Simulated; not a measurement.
# Ga2NH (singlet): one geometry, many settings at a displaced geometry (v1)

Aim: run Ga2NH (singlet) at one geometry under a spread of methods and options, and see what each costs and gives.

Computed with an electronic-structure code, Gaussian basis. Level: the settings change from run to run.

15 further runs of the same task are left out: 5 that didn't finish, 10 set aside as unsound or not needed. Runs told in other sessions of the task aren't counted.

### Step 1. The system

The geometry is a PBE0/def2-TZVP stationary point (not a proven minimum) with its atoms shifted at random (size 0.040 Å). No spin-orbit coupling is included. The filled d shell of Ga may be among the frozen orbitals whatever the setting's name suggests.

4 atoms, charge 0, spin multiplicity 1.

Atoms are counted from 1 here; the program's logs count them from 0.

Bond lengths: Ga1–N2 1.824 Å, N2–Ga3 1.642 Å, Ga3–H4 1.563 Å. Angles: Ga1–N2–Ga3 176.9°, N2–Ga3–H4 173.0°.

### Step 2. MP2 on UHF/STO-3G

in.yaml reads:

```yaml
crystal:
  periodic: [false, false, false]
  atoms:
    - {symbol: Ga, position_ang: [0.002337, -0.001845, -2.577954]}
    - {symbol: N, position_ang: [0.001504, -0.017987, -0.753807]}
    - {symbol: Ga, position_ang: [0.049468, 0.041323, 0.886580]}
    - {symbol: H, position_ang: [-0.053309, -0.021491, 2.445182]}
basis:
  gaussian: {orbitals: STO-3G, point_charges: [{charge: -0.50, position_ang: [4.441, -0.853, 0.032]}]}
magnetization: {spin_polarized: true, initial_magnetization: 0}
correlation: {method: mp2, electrons: valence}
output: {forces: true}
```

Started as:

```sh
> dft run in.yaml --threads 1 --pin off --events-out ev --progress --plain --max-ram 2393MiB
```

Log (excerpt; [...] marks lines left out):

```text
Functional definition: HF
  name "HF"
  cite "Fock, Z. Phys. 61, 126 (1930) doi:10.1007/BF01340294"
  parent pbe
[...]
437 factors; integrals over basis functions are off by at most 5.1e-5 eV
[...]
mean field -104934.13913292 eV, -3856.2584862207 hartree, gradient 3.0e-6 eV, S^2 2.011845; 17 other end points of the search recorded, 0 dependent functions left out
19 core orbitals not correlated: weight in the atoms' cores, before any rotation towards them, 0.999 or more for the frozen orbitals, at most 0.000 for the correlated occupied ones
reference -104934.13913292 eV, -3856.2584862207 hartree; 16, 16 occupied and 7, 7 virtual orbitals, 437 factors
second order -3.50457890 eV of doubles, -0.00000000 eV of singles
[...]
Total energy: -104937.64371182 eV, -3856.3872771197 hartree
Atom 0 at     0.002337    -0.001845    -2.577954 Å, force     0.049438    -0.074128     3.783018 eV/Å
Atom 1 at     0.001504    -0.017987    -0.753807 Å, force     0.546485     0.997646     6.238827 eV/Å
Atom 2 at     0.049468     0.041323     0.886580 Å, force    -1.109231    -1.601188    -7.292759 eV/Å
Atom 3 at    -0.053309    -0.021491     2.445182 Å, force     0.568810     0.656895    -2.743171 eV/Å
Dipole moment:     0.121353     0.062410     0.358485 e Å
```

It took 25 s on 1 thread of Arm Neoverse V1, shared host.

From the report: ⟨S²⟩ of the determinant 2.012 (pure singlet: 0.00). The determinant of MP2 (⟨S²⟩ 2.01) is far from a pure spin state, so its energy mixes those of several spin states; that is harmless only where they are near-degenerate.

### Step 3. BCCD on UHF/6-31G

Edit in.yaml of step 2 so:

```diff
@@ -8,5 +8,6 @@
 basis:
-  gaussian: {orbitals: STO-3G, point_charges: [{charge: -0.50, position_ang: [4.441, -0.853, 0.032]}]}
+  gaussian: {orbitals: 6-31G}
 magnetization: {spin_polarized: true, initial_magnetization: 0}
-correlation: {method: mp2, electrons: valence}
+correlation: {method: bccd, electrons: outside_noble_gas}
+scf: {lower_state_search: off}
 output: {forces: true}
```

Same command.

Log (excerpt; [...] marks lines left out):

```text
Functional definition: HF
  name "HF"
  cite "Fock, Z. Phys. 61, 126 (1930) doi:10.1007/BF01340294"
  parent pbe
[...]
672 factors; integrals over basis functions are off by at most 5.2e-4 eV
[...]
mean field -106147.06269656 eV, -3900.8326050353 hartree, gradient 6.0e-6 eV, S^2 0.000000; 0 other end points of the search recorded, 0 dependent functions left out
29 core orbitals not correlated: weight in the atoms' cores, before any rotation towards them, 0.924 or more for the frozen orbitals, at most 0.110 for the correlated occupied ones
reference -106147.06269656 eV, -3900.8326050353 hartree; 6, 6 occupied and 34, 34 virtual orbitals, 672 factors
second order -5.43610731 eV of doubles, -0.00000000 eV of singles
cycle   1  -5.10273347 eV  change    3.3e-1 eV  update   1.5e-1
[...]
cycle  15  -5.61698513 eV  change   -6.9e-7 eV  update   2.1e-7
[...]
Total energy: -106152.67968169 eV, -3901.0390254315 hartree
Atom 0 at     0.002337    -0.001845    -2.577954 Å, force     0.002449     0.004977    -0.743881 eV/Å
Atom 1 at     0.001504    -0.017987    -0.753807 Å, force    -0.013586    -0.047151    -2.037194 eV/Å
Atom 2 at     0.049468     0.041323     0.886580 Å, force    -0.066936    -0.018452     2.807499 eV/Å
Atom 3 at    -0.053309    -0.021491     2.445182 Å, force     0.078073     0.060626    -0.026424 eV/Å
Dipole moment:     0.038613     0.039840     0.662055 e Å
Checks for a lower state left out: starts, cluster_reference, orbital_swaps, neighbouring_geometries, increment
```

Run time: 8 s. Hardware: 1 thread of Arm Neoverse V1, shared host.

From the report: ⟨S²⟩ of the determinant 0.000 (pure singlet: 0.00); correlation -5.6170 eV; largest double amplitude 0.06.

### Step 4. CCSD on UHF/def2-SVP

Edit in.yaml of step 3 so:

```diff
@@ -8,6 +8,5 @@
 basis:
-  gaussian: {orbitals: 6-31G}
+  gaussian: {orbitals: def2-SVP}
 magnetization: {spin_polarized: true, initial_magnetization: 0}
-correlation: {method: bccd, electrons: outside_noble_gas}
-scf: {lower_state_search: off}
+correlation: {method: ccsd, electrons: outside_noble_gas}
 output: {forces: true}
```

Same command.

Log (excerpt; [...] marks lines left out):

```text
Functional definition: HF
  name "HF"
  cite "Fock, Z. Phys. 61, 126 (1930) doi:10.1007/BF01340294"
  parent pbe
[...]
833 factors; integrals over basis functions are off by at most 1.1e-3 eV
[...]
mean field -106150.30854616 eV, -3900.9518878080 hartree, gradient 2.8e-6 eV, S^2 0.000000; 14 other end points of the search recorded, 0 dependent functions left out
determinant -106150.30854616 eV, -3900.9518878080 hartree, with singles and doubles -106158.35867387 eV, -3901.2477245449 hartree
determinant -106147.47831951 eV, -3900.8478788971 hartree, with singles and doubles -106154.32621027 eV, -3901.0995342406 hartree
determinant -106147.26398643 eV, -3900.8400023018 hartree, with singles and doubles -106154.15768925 eV, -3901.0933412074 hartree
determinant -106146.92433254 eV, -3900.8275202515 hartree, with singles and doubles -106154.69632905 eV, -3901.1131358550 hartree
[...]
29 core orbitals not correlated: weight in the atoms' cores, before any rotation towards them, 0.955 or more for the frozen orbitals, at most 0.063 for the correlated occupied ones
reference -106150.30854616 eV, -3900.9518878080 hartree; 6, 6 occupied and 48, 48 virtual orbitals, 833 factors
second order -7.68553755 eV of doubles, -0.00000000 eV of singles
cycle   1  -8.01531017 eV  change   -1.3e-1 eV  update   1.7e-2
[...]
cycle  13  -8.02314106 eV  change   -4.2e-7 eV  update   3.4e-7
[...]
Total energy: -106158.33168722 eV, -3901.2467328036 hartree
Atom 0 at     0.002337    -0.001845    -2.577954 Å, force     0.010252     0.013823    -0.687259 eV/Å
Atom 1 at     0.001504    -0.017987    -0.753807 Å, force    -0.000824    -0.041283    -1.898834 eV/Å
Atom 2 at     0.049468     0.041323     0.886580 Å, force    -0.132171    -0.064314     2.913740 eV/Å
Atom 3 at    -0.053309    -0.021491     2.445182 Å, force     0.122743     0.091774    -0.327648 eV/Å
Dipole moment:     0.040482     0.039433     0.729629 e Å
```

It took 47 s on 1 thread of Arm Neoverse V1, shared host; peak memory 0.28 GiB.

From the report: ⟨S²⟩ of the determinant 0.000 (pure singlet: 0.00); correlation -8.0231 eV; T1 0.026; largest double amplitude 0.05.

### Step 5. The runs in one table

```tsv
level	correlated	functions	energy (eV)	time
MP2 on UHF/STO-3G (beside a point charge)	valence	42	-104937.6437	25 s
BCCD on UHF/6-31G	outside noble gas	69	-106152.6797	8 s
CCSD on UHF/def2-SVP	outside noble gas	83	-106158.3317	47 s
```

### Step 6. Outcome

| quantity | value |
| --- | --- |
| runs | 3 |
| quickest | BCCD on UHF/6-31G, 8 s |
| slowest | CCSD on UHF/def2-SVP, 47 s |

In words: Total energies in different bases, with other cores or another treatment of relativity can't be set against each other. «valence» and «outside noble gas» are the program's key words; the logs give how many orbitals each freezes, and for Ga to Kr the 3d shell needn't follow the word's plain sense. CCSD on UHF/def2-SVP took 6 times as long as BCCD on UHF/6-31G; the jobs differ in more than the method.
